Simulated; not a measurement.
# BH₅OSSi: a spread of methods and bases, part 2 of 2

Gaussian basis; the settings change from run to run. The steps go on from the part before.

## (7) MP2/aug-pcseg-2

in.yaml

```yaml
crystal:
  periodic: [false, false, false]
  atoms:
    - {symbol: O, position_ang: [0.187428, 0.922026, -1.698167]}
    - {symbol: B, position_ang: [0.689959, 1.454019, -0.569499]}
    - {symbol: S, position_ang: [0.586990, 0.766064, 1.119035]}
    - {symbol: Si, position_ang: [-0.400999, -1.113566, 0.884320]}
    - {symbol: H, position_ang: [-0.297393, 0.097837, -1.575055]}
    - {symbol: H, position_ang: [1.266663, 2.496076, -0.644925]}
    - {symbol: H, position_ang: [0.567663, -2.235269, 0.929397]}
    - {symbol: H, position_ang: [-1.110479, -1.167217, -0.428114]}
    - {symbol: H, position_ang: [-1.401232, -1.266171, 1.966110]}
basis:
  gaussian: {orbitals: aug-pcseg-2}
hamiltonian: {xc: {name: HF}}
correlation: {method: mp2}
output: {forces: true}
```

Launch:

```sh
dft run in.yaml --threads 2 --pin off --events-out ev --progress --plain --max-ram 4352MiB
```

Log, shortened:

```text
Functional definition: HF
  name "HF"
  cite "Fock, Z. Phys. 61, 126 (1930) doi:10.1007/BF01340294"
  parent pbe
[...]
1905 factors; integrals over basis functions are off by at most 7.8e-4 eV
[...]
mean field -21471.96419055 eV, -789.0801297827 hartree, gradient 3.5e-6 eV, S^2 0.000000; 0 other end points of the search recorded, 0 dependent functions left out
12 core orbitals not correlated: weight in the atoms' cores, before any rotation towards them, 1.000 or more for the frozen orbitals, at most 0.000 for the correlated occupied ones
reference -21471.96419055 eV, -789.0801297827 hartree; 12, 12 occupied and 283, 283 virtual orbitals, 1905 factors
second order -17.40231103 eV of doubles, -0.00000000 eV of singles
[...]
Total energy: -21489.36650158 eV, -789.7196529173 hartree
Atom 0 at     0.187428     0.922026    -1.698167 Å, force    -0.158478    -0.188881    -0.280061 eV/Å
Atom 1 at     0.689959     1.454019    -0.569499 Å, force     0.226769     0.317651     0.259577 eV/Å
Atom 2 at     0.586990     0.766064     1.119035 Å, force    -0.020652    -0.050083     0.043789 eV/Å
Atom 3 at    -0.400999    -1.113566     0.884320 Å, force    -0.124751    -0.218866    -0.015794 eV/Å
Atom 4 at    -0.297393     0.097837    -1.575055 Å, force     0.038415     0.075984    -0.017514 eV/Å
Atom 5 at     1.266663     2.496076    -0.644925 Å, force    -0.100682    -0.174362    -0.021204 eV/Å
Atom 6 at     0.567663    -2.235269     0.929397 Å, force    -0.130254     0.176188    -0.001053 eV/Å
Atom 7 at    -1.110479    -1.167217    -0.428114 Å, force     0.115261     0.030990     0.181910 eV/Å
Atom 8 at    -1.401232    -1.266171     1.966110 Å, force     0.154371     0.031379    -0.149649 eV/Å
Dipole moment:    -0.197218    -0.365027     0.031694 e Å
```

Wall time 26 s (2 threads of Arm Neoverse V2, shared host); peak memory 1.2 GiB.

Largest force 0.469 eV/Å, dipole 2.00 D.

## (8) wB97X/pcseg-2

Options: coordinates scaled by 1.25, relativity set to scalar, the search for lower states set to off.

in.yaml

```yaml
crystal:
  periodic: [false, false, false]
  atoms:
    - {symbol: O, position_ang: [0.234285, 1.152533, -2.122709]}
    - {symbol: B, position_ang: [0.862449, 1.817524, -0.711873]}
    - {symbol: S, position_ang: [0.733738, 0.957580, 1.398794]}
    - {symbol: Si, position_ang: [-0.501248, -1.391957, 1.105400]}
    - {symbol: H, position_ang: [-0.371741, 0.122296, -1.968819]}
    - {symbol: H, position_ang: [1.583328, 3.120095, -0.806156]}
    - {symbol: H, position_ang: [0.709579, -2.794086, 1.161746]}
    - {symbol: H, position_ang: [-1.388099, -1.459021, -0.535143]}
    - {symbol: H, position_ang: [-1.751540, -1.582714, 2.457637]}
basis:
  gaussian: {orbitals: pcseg-2}
hamiltonian: {xc: {name: wB97X}, pseudopotentials: {relativity: scalar}}
scf: {lower_state_search: off}
output: {forces: true}
```

Same command.

Log, shortened:

```text
Functional definition: wB97X
  name "wB97X"
  cite "Chai & Head-Gordon, J. Chem. Phys. 128, 084106 (2008) doi:10.1063/1.2834918"
  cite "Becke, J. Chem. Phys. 107, 8554 (1997) doi:10.1063/1.475007"
[...]
  # The coefficients of nought are those of the uniform gas.
[...]
      + exact_x_lr(omega)
[...]
      + integral(e_c_pw_opposite_spin*poly(b97_u_opposite, 1, cos1, cos2, cos3, cos4))
[...]
1105 factors; their error is unknown
260 factors; integrals over basis functions are off by at most 3.6e-5 eV
[...]
mean field -21556.20986891 eV, -792.1761013587 hartree, gradient 6.5e-6 eV, S^2 0.000000; 0 other end points of the search recorded, 0 dependent functions left out
[...]
reference -21556.20981940 eV, -792.1760995393 hartree; 24, 24 occupied and 174, 174 virtual orbitals, 1105 factors
Total energy: -21556.20981940 eV, -792.1760995393 hartree
Relativity: scalar
Atom 0 at     0.234285     1.152533    -2.122709 Å, force    -0.553883    -2.335219     5.550809 eV/Å
Atom 1 at     0.862449     1.817524    -0.711873 Å, force    -0.827695    -0.820955    -1.731980 eV/Å
Atom 2 at     0.733738     0.957580     1.398794 Å, force    -1.273272    -1.385363    -3.925482 eV/Å
Atom 3 at    -0.501248    -1.391957     1.105400 Å, force    -0.253726    -0.317388    -0.146388 eV/Å
Atom 4 at    -0.371741     0.122296    -1.968819 Å, force     3.071157     5.073659    -0.204990 eV/Å
Atom 5 at     1.583328     3.120095    -0.806156 Å, force    -1.952310    -3.508947     0.149949 eV/Å
Atom 6 at     0.709579    -2.794086     1.161746 Å, force    -2.167520     2.646895    -0.088556 eV/Å
Atom 7 at    -1.388099    -1.459021    -0.535143 Å, force     1.617399     0.216151     2.866265 eV/Å
Atom 8 at    -1.751540    -1.582714     2.457637 Å, force     2.339850     0.431166    -2.469627 eV/Å
Dipole moment:    -0.209244    -0.420917     0.043104 e Å
Checks for a lower state left out: stability, starts, cluster_reference, orbital_swaps, neighbouring_geometries, increment
```

Run time: 6.5 s. Hardware: 2 threads of Arm Neoverse V2, shared host; peak memory 0.45 GiB.

Largest force 6.047 eV/Å, dipole 2.27 D.

## (9) B97M-V/def2-mTZVP

This run has charge +1, multiplicity 2.

in.yaml

```yaml
crystal:
  periodic: [false, false, false]
  atoms:
    - {symbol: O, position_ang: [0.187428, 0.922026, -1.698167]}
    - {symbol: B, position_ang: [0.689959, 1.454019, -0.569499]}
    - {symbol: S, position_ang: [0.586990, 0.766064, 1.119035]}
    - {symbol: Si, position_ang: [-0.400999, -1.113566, 0.884320]}
    - {symbol: H, position_ang: [-0.297393, 0.097837, -1.575055]}
    - {symbol: H, position_ang: [1.266663, 2.496076, -0.644925]}
    - {symbol: H, position_ang: [0.567663, -2.235269, 0.929397]}
    - {symbol: H, position_ang: [-1.110479, -1.167217, -0.428114]}
    - {symbol: H, position_ang: [-1.401232, -1.266171, 1.966110]}
basis:
  gaussian: {orbitals: def2-mTZVP}
total_charge: 1
magnetization: {spin_polarized: true, initial_magnetization: 1}
hamiltonian: {xc: {name: B97M-V}}
```

The command is unchanged.

Log, shortened:

```text
Functional definition: B97M-V
  name "B97M-V"
  cite "Mardirossian & Head-Gordon, J. Chem. Phys. 142, 074111 (2015) doi:10.1063/1.4907719"
  cite "Becke, J. Chem. Phys. 107, 8554 (1997) doi:10.1063/1.475007"
  cite "Vydrov & Van Voorhis, J. Chem. Phys. 133, 244103 (2010) doi:10.1063/1.3521275"
  # Of w^i u^j: cxij and so on, Table III.
[...]
  gx(w, u) = cx00 + cx01*u + cx02*u^2 + (cx10 + cx11*u)*w
  gss(w, u) = css00 + css02*u^2 + css10*w + (css32*w^3 + css42*w^4)*u^2
  gos(w, u) = cos00 + cos01*u + cos03*u^3 + cos10*w + cos32*w^3*u^2
[...]
      + integral(e_c_pw_mod_opposite_spin*gos(b97_w_opposite, b97_u_opposite)) + vv10(b, c)
986 factors; their error is unknown
[...]
mean field -21506.24903786 eV, -790.3400746821 hartree, gradient 7.5e-5 eV, S^2 0.755228; 5 other end points of the search recorded, 0 dependent functions left out
reference -21506.24910206 eV, -790.3400770415 hartree; 24, 23 occupied and 78, 79 virtual orbitals, 986 factors
Total energy: -21506.24910206 eV, -790.3400770415 hartree
```

It took 14 s on 2 threads of Arm Neoverse V2, shared host; peak memory 0.32 GiB.

⟨S²⟩ 0.755.

## (10) LC-wPBE/cc-pVDZ

Options: charge -1, multiplicity 2, restricted open-shell orbitals.

Changes to in.yaml since step 9:

```diff
@@ -13,5 +13,6 @@
 basis:
-  gaussian: {orbitals: def2-mTZVP}
-total_charge: 1
-magnetization: {spin_polarized: true, initial_magnetization: 1}
-hamiltonian: {xc: {name: B97M-V}}
+  gaussian: {orbitals: cc-pVDZ}
+total_charge: -1
+magnetization: {spin_polarized: false, initial_magnetization: 1}
+hamiltonian: {xc: {name: LC-wPBE}}
+output: {forces: true}
```

The command is unchanged.

Log, shortened:

```text
Functional definition: LC-wPBE
  name "LC-wPBE"
  cite "Vydrov & Scuseria, J. Chem. Phys. 125, 234109 (2006) doi:10.1063/1.2409292"
  cite "Heyd & Scuseria, J. Chem. Phys. 120, 7274 (2004) doi:10.1063/1.1668634"
  cite "Ernzerhof & Perdew, J. Chem. Phys. 109, 3313 (1998) doi:10.1063/1.476928"
  cite "Perdew, Burke & Ernzerhof, Phys. Rev. Lett. 77, 3865 (1996) doi:10.1103/PhysRevLett.77.3865"
  parent pbe
[...]
1068 factors; their error is unknown
360 factors; integrals over basis functions are off by at most 2.2e-5 eV
[...]
mean field -21510.87066656 eV, -790.5099164041 hartree, gradient 3.3e-6 eV, S^2 0.750000; 10 other end points of the search recorded, 0 dependent functions left out
[...]
reference -21510.87066656 eV, -790.5099164044 hartree; 25, 24 occupied and 64, 65 virtual orbitals, 1068 factors
Total energy: -21510.87066656 eV, -790.5099164044 hartree
Atom 0 at     0.187428     0.922026    -1.698167 Å, force    -1.776836    -2.115256    -3.467292 eV/Å
Atom 1 at     0.689959     1.454019    -0.569499 Å, force     1.561423     2.273761     1.898192 eV/Å
Atom 2 at     0.586990     0.766064     1.119035 Å, force    -0.883795    -1.310980     1.234860 eV/Å
Atom 3 at    -0.400999    -1.113566     0.884320 Å, force     0.971242     1.685748     0.248560 eV/Å
Atom 4 at    -0.297393     0.097837    -1.575055 Å, force     0.153895     0.283901     0.059221 eV/Å
Atom 5 at     1.266663     2.496076    -0.644925 Å, force     0.437291     0.441253     0.021292 eV/Å
Atom 6 at     0.567663    -2.235269     0.929397 Å, force     0.002362    -0.687716    -0.105127 eV/Å
Atom 7 at    -1.110479    -1.167217    -0.428114 Å, force    -0.198684    -0.227081    -0.151341 eV/Å
Atom 8 at    -1.401232    -1.266171     1.966110 Å, force    -0.266899    -0.343630     0.261636 eV/Å
Dipole moment:    -0.494307    -1.010302     0.365236 e Å
```

Run time: 13 s. Hardware: 2 threads of Arm Neoverse V2, shared host; peak memory 0.26 GiB.

Largest force 4.433 eV/Å.

## (11) All runs side by side

```
              level  charge  multiplicity  geometry  functions  energy (eV)   time
    RPA/def2-mTZVPP       0             1    shaken        122   -21488.135  1.6 s
    revPBE/def2-SVP      -1             2   relaxed         89   -21505.922    7 s
LC-wPBE/def2-mTZVPP       0             1   relaxed        122   -21514.253  1.5 s
     HF/aug-pcseg-2       0             1    shaken        307   -21470.322  7.5 s
    PBE0/def2-TZVPD       0             1    scaled        211   -21511.388    2 s
    MP2/aug-pcseg-2       0             1   relaxed        307   -21489.367   26 s
      wB97X/pcseg-2       0             1    scaled        198   -21556.210  6.5 s
  B97M-V/def2-mTZVP       1             2   relaxed        102   -21506.249   14 s
    LC-wPBE/cc-pVDZ      -1             2   relaxed         89   -21510.871   13 s
```

## (12) Results

What follows sums up all 2 parts.

| quantity | value |
| --- | --- |
| runs | 9 |
| quickest | LC-wPBE/def2-mTZVPP, 1.5 s |
| slowest | MP2/aug-pcseg-2, 26 s |
| spread of total energies, same state and geometry | 24.9 eV |
| dipole, same state and geometry | 2.00 to 2.16 D |

In words: Run time spans a factor of 17, from LC-wPBE/def2-mTZVPP to MP2/aug-pcseg-2. The jobs differ in tasks and options as well as level. The totals spread over 25 eV; they can't be compared across methods or bases. At the PBE0-D4/def2-TZVP geometry and in the same state, runs without warnings or point charges leave forces up to 0.47 eV/Å (MP2/aug-pcseg-2), against 9.8 eV/Å where the atoms were moved.
